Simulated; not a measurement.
# TiCO (quintet): PBE, r2SCAN, PBE0, B3LYP over vertical spin and charge gaps and displaced geometries, def2-SVP

Aim: run TiCO (quintet) with these functionals over vertical spin and charge gaps and displaced geometries, and hold them against the top wave-function level at the same points.

The runs use an electronic-structure code, Gaussian basis; def2-SVP, all electrons in the functionals.

Plan: PBE, r2SCAN, PBE0, B3LYP, at charge 0, quintet; charge 0, triplet; charge 0, septet; charge 1, quartet; charge 1, sextet; displaced geometry v1; displaced geometry v2.

27 further runs of the same task are left out: 15 that didn't finish, 12 set aside as unsound or not needed.

### 1 The system

The geometry is a PBE0/def2-TZVP stationary point (not a proven minimum).

3 atoms, charge 0, spin multiplicity 5.

Atoms are counted from 1 here; the program's logs count them from 0.

Bond lengths: Ti1–C2 2.024 Å, C2–O3 1.150 Å. Angles: Ti1–C2–O3 180.0°.

No dispersion term is added. B3LYP takes the VWN-RPA correlation.

The geometry shown and the zero of energy belong to the point charge 0, quintet. The yardstick, UCCSD(T), and other wave-function levels (R restricted, U unrestricted, valence and pair active spaces) come from earlier runs.

### 2 PBE, charge 0, quintet

in.yaml reads:

```yaml
crystal:
  periodic: [false, false, false]
  atoms:
    - {symbol: Ti, position_ang: [0.000000, 0.000000, 1.732600]}
    - {symbol: C, position_ang: [0.000000, 0.000000, -0.291200]}
    - {symbol: O, position_ang: [0.000000, 0.000000, -1.441400]}
basis:
  gaussian: {orbitals: def2-SVP}
magnetization: {spin_polarized: true, initial_magnetization: 4}
hamiltonian: {xc: {name: PBE}}
output: {orbitals: {seedname: orbitals}}
```

On the command line:

```console
> dft run in.yaml --threads 1 --pin off --events-out ev --progress --plain --max-ram 2393MiB
```

Output, cut to the lines that bear on the results:

```text
Functional definition: PBE
  name "PBE"
  cite "Perdew, Burke & Ernzerhof, Phys. Rev. Lett. 77, 3865 (1996) doi:10.1103/PhysRevLett.77.3865"
  parent pbe
[...]
681 factors; their error is unknown
[...]
mean field -26181.68878044 eV, -962.1593160951 hartree, gradient 3.0e-5 eV, S^2 6.001168; 8 other end points of the search recorded, 0 dependent functions left out
reference -26181.68883927 eV, -962.1593182571 hartree; 20, 16 occupied and 39, 43 virtual orbitals, 681 factors
Total energy: -26181.68883927 eV, -962.1593182571 hartree
```

It took 10 s on 1 thread of Arm Neoverse V2, shared host.

From the report: ⟨S²⟩ of the determinant 6.001 (pure quintet: 6.00).

### 3 PBE, charge 0, triplet

in.yaml, as its differences from that of step 2:

```diff
@@ -8,3 +8,3 @@
   gaussian: {orbitals: def2-SVP}
-magnetization: {spin_polarized: true, initial_magnetization: 4}
+magnetization: {spin_polarized: true, initial_magnetization: 2}
 hamiltonian: {xc: {name: PBE}}
```

Launched as before.

Output, cut to the lines that bear on the results:

```text
Functional definition: PBE
  name "PBE"
  cite "Perdew, Burke & Ernzerhof, Phys. Rev. Lett. 77, 3865 (1996) doi:10.1103/PhysRevLett.77.3865"
  parent pbe
[...]
681 factors; their error is unknown
[...]
mean field -26181.23068598 eV, -962.1424814343 hartree, gradient 4.9e-6 eV, S^2 2.756435; 19 other end points of the search recorded, 0 dependent functions left out
reference -26181.23073450 eV, -962.1424832174 hartree; 19, 17 occupied and 40, 42 virtual orbitals, 681 factors
Total energy: -26181.23073450 eV, -962.1424832174 hartree
```

Wall time 61 s (1 thread of Arm Neoverse V2, shared host).

From the report: ⟨S²⟩ of the determinant 2.756 (pure triplet: 2.00). The determinant is far from a pure spin state, so its energy mixes those of several spin states (harmless only where they are near-degenerate, as at dissociation).

From charge 0, quintet: +0.458 eV.

### 4 PBE, charge 0, septet

in.yaml, as its differences from that of step 3:

```diff
@@ -8,3 +8,3 @@
   gaussian: {orbitals: def2-SVP}
-magnetization: {spin_polarized: true, initial_magnetization: 2}
+magnetization: {spin_polarized: true, initial_magnetization: 6}
 hamiltonian: {xc: {name: PBE}}
```

Launched as before.

Output, cut to the lines that bear on the results:

```text
Functional definition: PBE
  name "PBE"
  cite "Perdew, Burke & Ernzerhof, Phys. Rev. Lett. 77, 3865 (1996) doi:10.1103/PhysRevLett.77.3865"
  parent pbe
[...]
681 factors; their error is unknown
[...]
mean field -26174.88962683 eV, -961.9094518086 hartree, gradient 1.4e-5 eV, S^2 12.002757; 16 other end points of the search recorded, 0 dependent functions left out
reference -26174.88968550 eV, -961.9094539648 hartree; 21, 15 occupied and 38, 44 virtual orbitals, 681 factors
Total energy: -26174.88968550 eV, -961.9094539648 hartree
```

Wall time 24 s (1 thread of Arm Neoverse V2, shared host).

From the report: ⟨S²⟩ of the determinant 12.003 (pure septet: 12.00).

From charge 0, quintet: +6.799 eV.

### 5 PBE, charge 1, quartet

in.yaml, as its differences from that of step 4:

```diff
@@ -8,3 +8,4 @@
   gaussian: {orbitals: def2-SVP}
-magnetization: {spin_polarized: true, initial_magnetization: 6}
+total_charge: 1
+magnetization: {spin_polarized: true, initial_magnetization: 3}
 hamiltonian: {xc: {name: PBE}}
```

The command is unchanged.

Output, cut to the lines that bear on the results:

```text
Functional definition: PBE
  name "PBE"
  cite "Perdew, Burke & Ernzerhof, Phys. Rev. Lett. 77, 3865 (1996) doi:10.1103/PhysRevLett.77.3865"
  parent pbe
[...]
681 factors; their error is unknown
[...]
mean field -26175.43004315 eV, -961.9293117421 hartree, gradient 2.4e-6 eV, S^2 3.751651; 21 other end points of the search recorded, 0 dependent functions left out
reference -26175.43007021 eV, -961.9293127365 hartree; 19, 16 occupied and 40, 43 virtual orbitals, 681 factors
Total energy: -26175.43007021 eV, -961.9293127365 hartree
```

Run time: 27 s. Hardware: 1 thread of Arm Neoverse V2, shared host.

From the report: ⟨S²⟩ of the determinant 3.752 (pure quartet: 3.75).

From charge 0, quintet: +6.259 eV.

### 6 PBE, charge 1, sextet

in.yaml, as its differences from that of step 5:

```diff
@@ -9,3 +9,3 @@
 total_charge: 1
-magnetization: {spin_polarized: true, initial_magnetization: 3}
+magnetization: {spin_polarized: true, initial_magnetization: 5}
 hamiltonian: {xc: {name: PBE}}
```

The command is unchanged.

Output, cut to the lines that bear on the results:

```text
Functional definition: PBE
  name "PBE"
  cite "Perdew, Burke & Ernzerhof, Phys. Rev. Lett. 77, 3865 (1996) doi:10.1103/PhysRevLett.77.3865"
  parent pbe
[...]
681 factors; their error is unknown
[...]
mean field -26169.35490995 eV, -961.7060547148 hartree, gradient 1.0e-5 eV, S^2 8.752563; 10 other end points of the search recorded, 0 dependent functions left out
reference -26169.35494143 eV, -961.7060558717 hartree; 20, 15 occupied and 39, 44 virtual orbitals, 681 factors
Total energy: -26169.35494143 eV, -961.7060558717 hartree
```

Wall time 19 s (1 thread of Arm Neoverse V2, shared host).

From the report: ⟨S²⟩ of the determinant 8.753 (pure sextet: 8.75).

From charge 0, quintet: +12.334 eV.

### 7 PBE, displaced geometry v1

in.yaml reads:

```yaml
crystal:
  periodic: [false, false, false]
  atoms:
    - {symbol: Ti, position_ang: [-0.015433, -0.009008, 1.754240]}
    - {symbol: C, position_ang: [-0.016266, -0.025151, -0.280713]}
    - {symbol: O, position_ang: [0.031698, 0.034159, -1.473527]}
basis:
  gaussian: {orbitals: def2-SVP}
magnetization: {spin_polarized: true, initial_magnetization: 4}
hamiltonian: {xc: {name: PBE}}
output: {orbitals: {seedname: orbitals}}
```

Same command.

Output, cut to the lines that bear on the results:

```text
Functional definition: PBE
  name "PBE"
  cite "Perdew, Burke & Ernzerhof, Phys. Rev. Lett. 77, 3865 (1996) doi:10.1103/PhysRevLett.77.3865"
  parent pbe
[...]
681 factors; their error is unknown
[...]
mean field -26181.69743817 eV, -962.1596342610 hartree, gradient 7.2e-6 eV, S^2 6.001216; 7 other end points of the search recorded, 0 dependent functions left out
reference -26181.69749741 eV, -962.1596364378 hartree; 20, 16 occupied and 39, 43 virtual orbitals, 681 factors
Total energy: -26181.69749741 eV, -962.1596364378 hartree
```

It took 26 s on 1 thread of Arm Neoverse V2, shared host.

From the report: ⟨S²⟩ of the determinant 6.001 (pure quintet: 6.00).

From charge 0, quintet: -0.009 eV.

### 8 PBE, displaced geometry v2

in.yaml reads:

```yaml
crystal:
  periodic: [false, false, false]
  atoms:
    - {symbol: Ti, position_ang: [0.084376, 0.005225, 1.727598]}
    - {symbol: C, position_ang: [-0.080498, 0.013599, -0.284609]}
    - {symbol: O, position_ang: [-0.003878, -0.018825, -1.442989]}
basis:
  gaussian: {orbitals: def2-SVP}
magnetization: {spin_polarized: true, initial_magnetization: 4}
hamiltonian: {xc: {name: PBE}}
output: {orbitals: {seedname: orbitals}}
```

Launched as before.

Output, cut to the lines that bear on the results:

```text
Functional definition: PBE
  name "PBE"
  cite "Perdew, Burke & Ernzerhof, Phys. Rev. Lett. 77, 3865 (1996) doi:10.1103/PhysRevLett.77.3865"
  parent pbe
[...]
681 factors; their error is unknown
[...]
mean field -26181.69656671 eV, -962.1596022351 hartree, gradient 4.6e-6 eV, S^2 6.001182; 10 other end points of the search recorded, 0 dependent functions left out
reference -26181.69662575 eV, -962.1596044049 hartree; 20, 16 occupied and 39, 43 virtual orbitals, 681 factors
Total energy: -26181.69662575 eV, -962.1596044049 hartree
```

It took 28 s on 1 thread of Arm Neoverse V2, shared host.

From the report: ⟨S²⟩ of the determinant 6.001 (pure quintet: 6.00).

From charge 0, quintet: -0.008 eV.

### 9 r2SCAN, charge 0, quintet

in.yaml reads:

```yaml
crystal:
  periodic: [false, false, false]
  atoms:
    - {symbol: Ti, position_ang: [0.000000, 0.000000, 1.732600]}
    - {symbol: C, position_ang: [0.000000, 0.000000, -0.291200]}
    - {symbol: O, position_ang: [0.000000, 0.000000, -1.441400]}
basis:
  gaussian: {orbitals: def2-SVP}
magnetization: {spin_polarized: true, initial_magnetization: 4}
hamiltonian: {xc: {name: r2SCAN}}
output: {forces: true}
```

Same command.

Output:

```text
Functional definition: r2SCAN
  name "r2SCAN"
  cite "Furness, Kaplan, Ning, Perdew & Sun, J. Phys. Chem. Lett. 11, 8208 (2020) doi:10.1021/acs.jpclett.0c02405"
  cite "Furness, Kaplan, Ning, Perdew & Sun, J. Phys. Chem. Lett. 11, 9248 (2020) doi:10.1021/acs.jpclett.0c03077"
  parent r2scan
  parameter k0 = 0.174
  parameter k1 = 0.065
  parameter a1 = 4.9479
  exchange = r2scan_x(k0 = k0, k1 = k1, a1 = a1)
  correlation = r2scan_c
681 factors; their error is unknown
mean field evaluation 1: about -26181.8459 eV, gradient 2.9e1 eV
mean field evaluation 2: about -26177.3818 eV, gradient 4.4e1 eV
mean field evaluation 4: about -26187.2420 eV, gradient 1.6e1 eV
mean field evaluation 8: about -26188.7777 eV, gradient 1.8e-1 eV
mean field evaluation 16: about -26188.7571 eV, gradient 6.7e-5 eV
mean field evaluation 32: about -26188.7571 eV, gradient 6.2e-5 eV
mean field -26188.75705527 eV, -962.4190704042 hartree, gradient 6.2e-5 eV, S^2 6.002562; 3 other end points of the search recorded, 0 dependent functions left out
the calculation of the forces begins
reference -26188.75709248 eV, -962.4190717715 hartree; 20, 16 occupied and 39, 43 virtual orbitals, 681 factors
Total energy: -26188.75709248 eV, -962.4190717715 hartree
Atom 0 at     0.000000     0.000000     1.732600 Å, force    -0.000000    -0.000000    -0.088913 eV/Å
Atom 1 at     0.000000     0.000000    -0.291200 Å, force     0.000000     0.000000     1.746693 eV/Å
Atom 2 at     0.000000     0.000000    -1.441400 Å, force    -0.000000     0.000000    -1.657780 eV/Å
Dipole moment:     0.000000    -0.000000     0.574314 e Å
```

Run time: 12 s. Hardware: 1 thread of Arm Neoverse V2, shared host.

From the report: ⟨S²⟩ of the determinant 6.003 (pure quintet: 6.00).

### 10 r2SCAN, charge 0, triplet

in.yaml, as its differences from that of step 9:

```diff
@@ -8,3 +8,3 @@
   gaussian: {orbitals: def2-SVP}
-magnetization: {spin_polarized: true, initial_magnetization: 4}
+magnetization: {spin_polarized: true, initial_magnetization: 2}
 hamiltonian: {xc: {name: r2SCAN}}
```

Launched as before.

Output:

```text
Functional definition: r2SCAN
  name "r2SCAN"
  cite "Furness, Kaplan, Ning, Perdew & Sun, J. Phys. Chem. Lett. 11, 8208 (2020) doi:10.1021/acs.jpclett.0c02405"
  cite "Furness, Kaplan, Ning, Perdew & Sun, J. Phys. Chem. Lett. 11, 9248 (2020) doi:10.1021/acs.jpclett.0c03077"
  parent r2scan
  parameter k0 = 0.174
  parameter k1 = 0.065
  parameter a1 = 4.9479
  exchange = r2scan_x(k0 = k0, k1 = k1, a1 = a1)
  correlation = r2scan_c
681 factors; their error is unknown
mean field evaluation 1: about -26181.1293 eV, gradient 3.2e1 eV
mean field evaluation 2: about -26164.9128 eV, gradient 6.5e1 eV
mean field evaluation 4: about -26184.6847 eV, gradient 1.9e1 eV
mean field evaluation 8: about -26186.2813 eV, gradient 1.1e1 eV
mean field evaluation 16: about -26188.0745 eV, gradient 1.8e-1 eV
mean field evaluation 32: about -26188.0597 eV, gradient 9.7e-1 eV
mean field evaluation 64: about -26129.6252 eV, gradient 1.2e2 eV
mean field evaluation 96: about -26188.1275 eV, gradient 9.6e-5 eV
mean field evaluation 128: about -26188.0626 eV, gradient 3.1e-4 eV
mean field evaluation 160: about -26187.6292 eV, gradient 6.0e0 eV
mean field evaluation 192: about -26188.0625 eV, gradient 1.3e-1 eV
mean field evaluation 224: about -26095.4730 eV, gradient 1.1e2 eV
mean field evaluation 256: about -26188.0626 eV, gradient 1.4e-4 eV
mean field evaluation 288: about -26181.5571 eV, gradient 3.1e1 eV
mean field evaluation 320: about -26188.0529 eV, gradient 2.2e-1 eV
mean field evaluation 352: about -26188.0498 eV, gradient 2.0e-5 eV
mean field evaluation 384: about -26187.8199 eV, gradient 2.6e0 eV
mean field evaluation 416: about -26187.6562 eV, gradient 9.2e-1 eV
mean field evaluation 448: about -26188.1121 eV, gradient 6.0e-1 eV
mean field evaluation 480: about -26188.0508 eV, gradient 2.6e-2 eV
mean field -26188.12749126 eV, -962.3959343535 hartree, gradient 1.9e-6 eV, S^2 2.920531; 27 other end points of the search recorded, 0 dependent functions left out
the calculation of the forces begins
reference -26188.12753191 eV, -962.3959358475 hartree; 19, 17 occupied and 40, 42 virtual orbitals, 681 factors
Total energy: -26188.12753191 eV, -962.3959358475 hartree
Atom 0 at     0.000000     0.000000     1.732600 Å, force    -0.000000    -0.000000    -0.257151 eV/Å
Atom 1 at     0.000000     0.000000    -0.291200 Å, force     0.000000     0.000000     1.573439 eV/Å
Atom 2 at     0.000000     0.000000    -1.441400 Å, force    -0.000000    -0.000000    -1.316288 eV/Å
Dipole moment:     0.000000    -0.000000     0.448249 e Å
```

Wall time 2.6 min (1 thread of Arm Neoverse V2, shared host).

From the report: ⟨S²⟩ of the determinant 2.921 (pure triplet: 2.00). The determinant is far from a pure spin state, so its energy mixes those of several spin states (harmless only where they are near-degenerate, as at dissociation).

From charge 0, quintet: +0.630 eV.

### 11 r2SCAN, charge 0, septet

in.yaml, as its differences from that of step 10:

```diff
@@ -8,3 +8,3 @@
   gaussian: {orbitals: def2-SVP}
-magnetization: {spin_polarized: true, initial_magnetization: 2}
+magnetization: {spin_polarized: true, initial_magnetization: 6}
 hamiltonian: {xc: {name: r2SCAN}}
```

Same command.

Output:

```text
Functional definition: r2SCAN
  name "r2SCAN"
  cite "Furness, Kaplan, Ning, Perdew & Sun, J. Phys. Chem. Lett. 11, 8208 (2020) doi:10.1021/acs.jpclett.0c02405"
  cite "Furness, Kaplan, Ning, Perdew & Sun, J. Phys. Chem. Lett. 11, 9248 (2020) doi:10.1021/acs.jpclett.0c03077"
  parent r2scan
  parameter k0 = 0.174
  parameter k1 = 0.065
  parameter a1 = 4.9479
  exchange = r2scan_x(k0 = k0, k1 = k1, a1 = a1)
  correlation = r2scan_c
681 factors; their error is unknown
mean field evaluation 1: about -26170.5836 eV, gradient 3.9e1 eV
mean field evaluation 2: about -26129.9070 eV, gradient 7.8e1 eV
mean field evaluation 4: about -26181.1252 eV, gradient 1.2e1 eV
mean field evaluation 8: about -26182.1192 eV, gradient 1.4e0 eV
mean field evaluation 16: about -26182.1101 eV, gradient 6.0e-3 eV
mean field evaluation 32: about -26170.5836 eV, gradient 3.9e1 eV
mean field evaluation 64: about -26181.7690 eV, gradient 9.7e-2 eV
mean field evaluation 96: about -26181.9521 eV, gradient 9.8e-1 eV
mean field evaluation 128: about -26182.0370 eV, gradient 2.7e0 eV
mean field -26182.11014780 eV, -962.1748010600 hartree, gradient 5.0e-6 eV, S^2 12.005844; 15 other end points of the search recorded, 0 dependent functions left out
the calculation of the forces begins
reference -26182.11018128 eV, -962.1748022902 hartree; 21, 15 occupied and 38, 44 virtual orbitals, 681 factors
Total energy: -26182.11018128 eV, -962.1748022902 hartree
Atom 0 at     0.000000     0.000000     1.732600 Å, force    -0.000000     0.000000     0.827992 eV/Å
Atom 1 at     0.000000     0.000000    -0.291200 Å, force    -0.000000    -0.000000     5.995759 eV/Å
Atom 2 at     0.000000     0.000000    -1.441400 Å, force     0.000000     0.000000    -6.823751 eV/Å
Dipole moment:     0.000000    -0.000000     0.133735 e Å
```

Wall time 46 s (1 thread of Arm Neoverse V2, shared host).

From the report: ⟨S²⟩ of the determinant 12.006 (pure septet: 12.00).

From charge 0, quintet: +6.647 eV.

### 12 r2SCAN, charge 1, quartet

in.yaml, as its differences from that of step 11:

```diff
@@ -8,3 +8,4 @@
   gaussian: {orbitals: def2-SVP}
-magnetization: {spin_polarized: true, initial_magnetization: 6}
+total_charge: 1
+magnetization: {spin_polarized: true, initial_magnetization: 3}
 hamiltonian: {xc: {name: r2SCAN}}
```

The command is unchanged.

Output:

```text
Functional definition: r2SCAN
  name "r2SCAN"
  cite "Furness, Kaplan, Ning, Perdew & Sun, J. Phys. Chem. Lett. 11, 8208 (2020) doi:10.1021/acs.jpclett.0c02405"
  cite "Furness, Kaplan, Ning, Perdew & Sun, J. Phys. Chem. Lett. 11, 9248 (2020) doi:10.1021/acs.jpclett.0c03077"
  parent r2scan
  parameter k0 = 0.174
  parameter k1 = 0.065
  parameter a1 = 4.9479
  exchange = r2scan_x(k0 = k0, k1 = k1, a1 = a1)
  correlation = r2scan_c
681 factors; their error is unknown
mean field evaluation 1: about -26148.4473 eV, gradient 7.1e1 eV
mean field evaluation 2: about -25266.3560 eV, gradient 2.6e2 eV
mean field evaluation 4: about -26171.0505 eV, gradient 4.4e1 eV
mean field evaluation 8: about -26176.3701 eV, gradient 2.6e1 eV
mean field evaluation 16: about -26182.2601 eV, gradient 4.0e0 eV
mean field evaluation 32: about -26182.5840 eV, gradient 5.8e-5 eV
mean field evaluation 64: about -26181.8853 eV, gradient 7.4e-2 eV
mean field evaluation 96: about -26182.5404 eV, gradient 3.3e0 eV
mean field -26182.58402245 eV, -962.1922156322 hartree, gradient 1.2e-5 eV, S^2 3.754421; 10 other end points of the search recorded, 0 dependent functions left out
the calculation of the forces begins
reference -26182.58403157 eV, -962.1922159672 hartree; 19, 16 occupied and 40, 43 virtual orbitals, 681 factors
Total energy: -26182.58403157 eV, -962.1922159672 hartree
Atom 0 at     0.000000     0.000000     1.732600 Å, force    -0.000000    -0.000000     0.434396 eV/Å
Atom 1 at     0.000000     0.000000    -0.291200 Å, force     0.000000     0.000000    -1.126228 eV/Å
Atom 2 at     0.000000     0.000000    -1.441400 Å, force     0.000000    -0.000000     0.691831 eV/Å
Dipole moment:     0.000000    -0.000000     1.429738 e Å
```

Wall time 36 s (1 thread of Arm Neoverse V2, shared host).

From the report: ⟨S²⟩ of the determinant 3.754 (pure quartet: 3.75).

From charge 0, quintet: +6.173 eV.

### 13 r2SCAN, charge 1, sextet

in.yaml, as its differences from that of step 12:

```diff
@@ -9,3 +9,3 @@
 total_charge: 1
-magnetization: {spin_polarized: true, initial_magnetization: 3}
+magnetization: {spin_polarized: true, initial_magnetization: 5}
 hamiltonian: {xc: {name: r2SCAN}}
```

Launched as before.

Output:

```text
Functional definition: r2SCAN
  name "r2SCAN"
  cite "Furness, Kaplan, Ning, Perdew & Sun, J. Phys. Chem. Lett. 11, 8208 (2020) doi:10.1021/acs.jpclett.0c02405"
  cite "Furness, Kaplan, Ning, Perdew & Sun, J. Phys. Chem. Lett. 11, 9248 (2020) doi:10.1021/acs.jpclett.0c03077"
  parent r2scan
  parameter k0 = 0.174
  parameter k1 = 0.065
  parameter a1 = 4.9479
  exchange = r2scan_x(k0 = k0, k1 = k1, a1 = a1)
  correlation = r2scan_c
681 factors; their error is unknown
mean field evaluation 1: about -26159.9363 eV, gradient 5.7e1 eV
mean field evaluation 2: about -25725.4433 eV, gradient 2.1e2 eV
mean field evaluation 4: about -26169.5469 eV, gradient 3.4e1 eV
mean field evaluation 8: about -26176.4823 eV, gradient 9.3e-2 eV
mean field evaluation 16: about -26176.4622 eV, gradient 2.5e-4 eV
mean field evaluation 32: about -26176.4623 eV, gradient 2.4e-1 eV
mean field evaluation 64: about -26176.4622 eV, gradient 3.0e-6 eV
mean field -26176.46224252 eV, -961.9672443693 hartree, gradient 3.0e-6 eV, S^2 8.755262; 7 other end points of the search recorded, 0 dependent functions left out
the calculation of the forces begins
reference -26176.46225066 eV, -961.9672446684 hartree; 20, 15 occupied and 39, 44 virtual orbitals, 681 factors
Total energy: -26176.46225066 eV, -961.9672446684 hartree
Atom 0 at     0.000000     0.000000     1.732600 Å, force    -0.000000    -0.000000    -0.091519 eV/Å
Atom 1 at     0.000000     0.000000    -0.291200 Å, force     0.000000     0.000000     4.396774 eV/Å
Atom 2 at     0.000000     0.000000    -1.441400 Å, force    -0.000000    -0.000000    -4.305254 eV/Å
Dipole moment:     0.000000    -0.000000     1.105106 e Å
```

Run time: 20 s. Hardware: 1 thread of Arm Neoverse V2, shared host.

From the report: ⟨S²⟩ of the determinant 8.755 (pure sextet: 8.75).

From charge 0, quintet: +12.295 eV.

(Continued in part 2 of 3.)
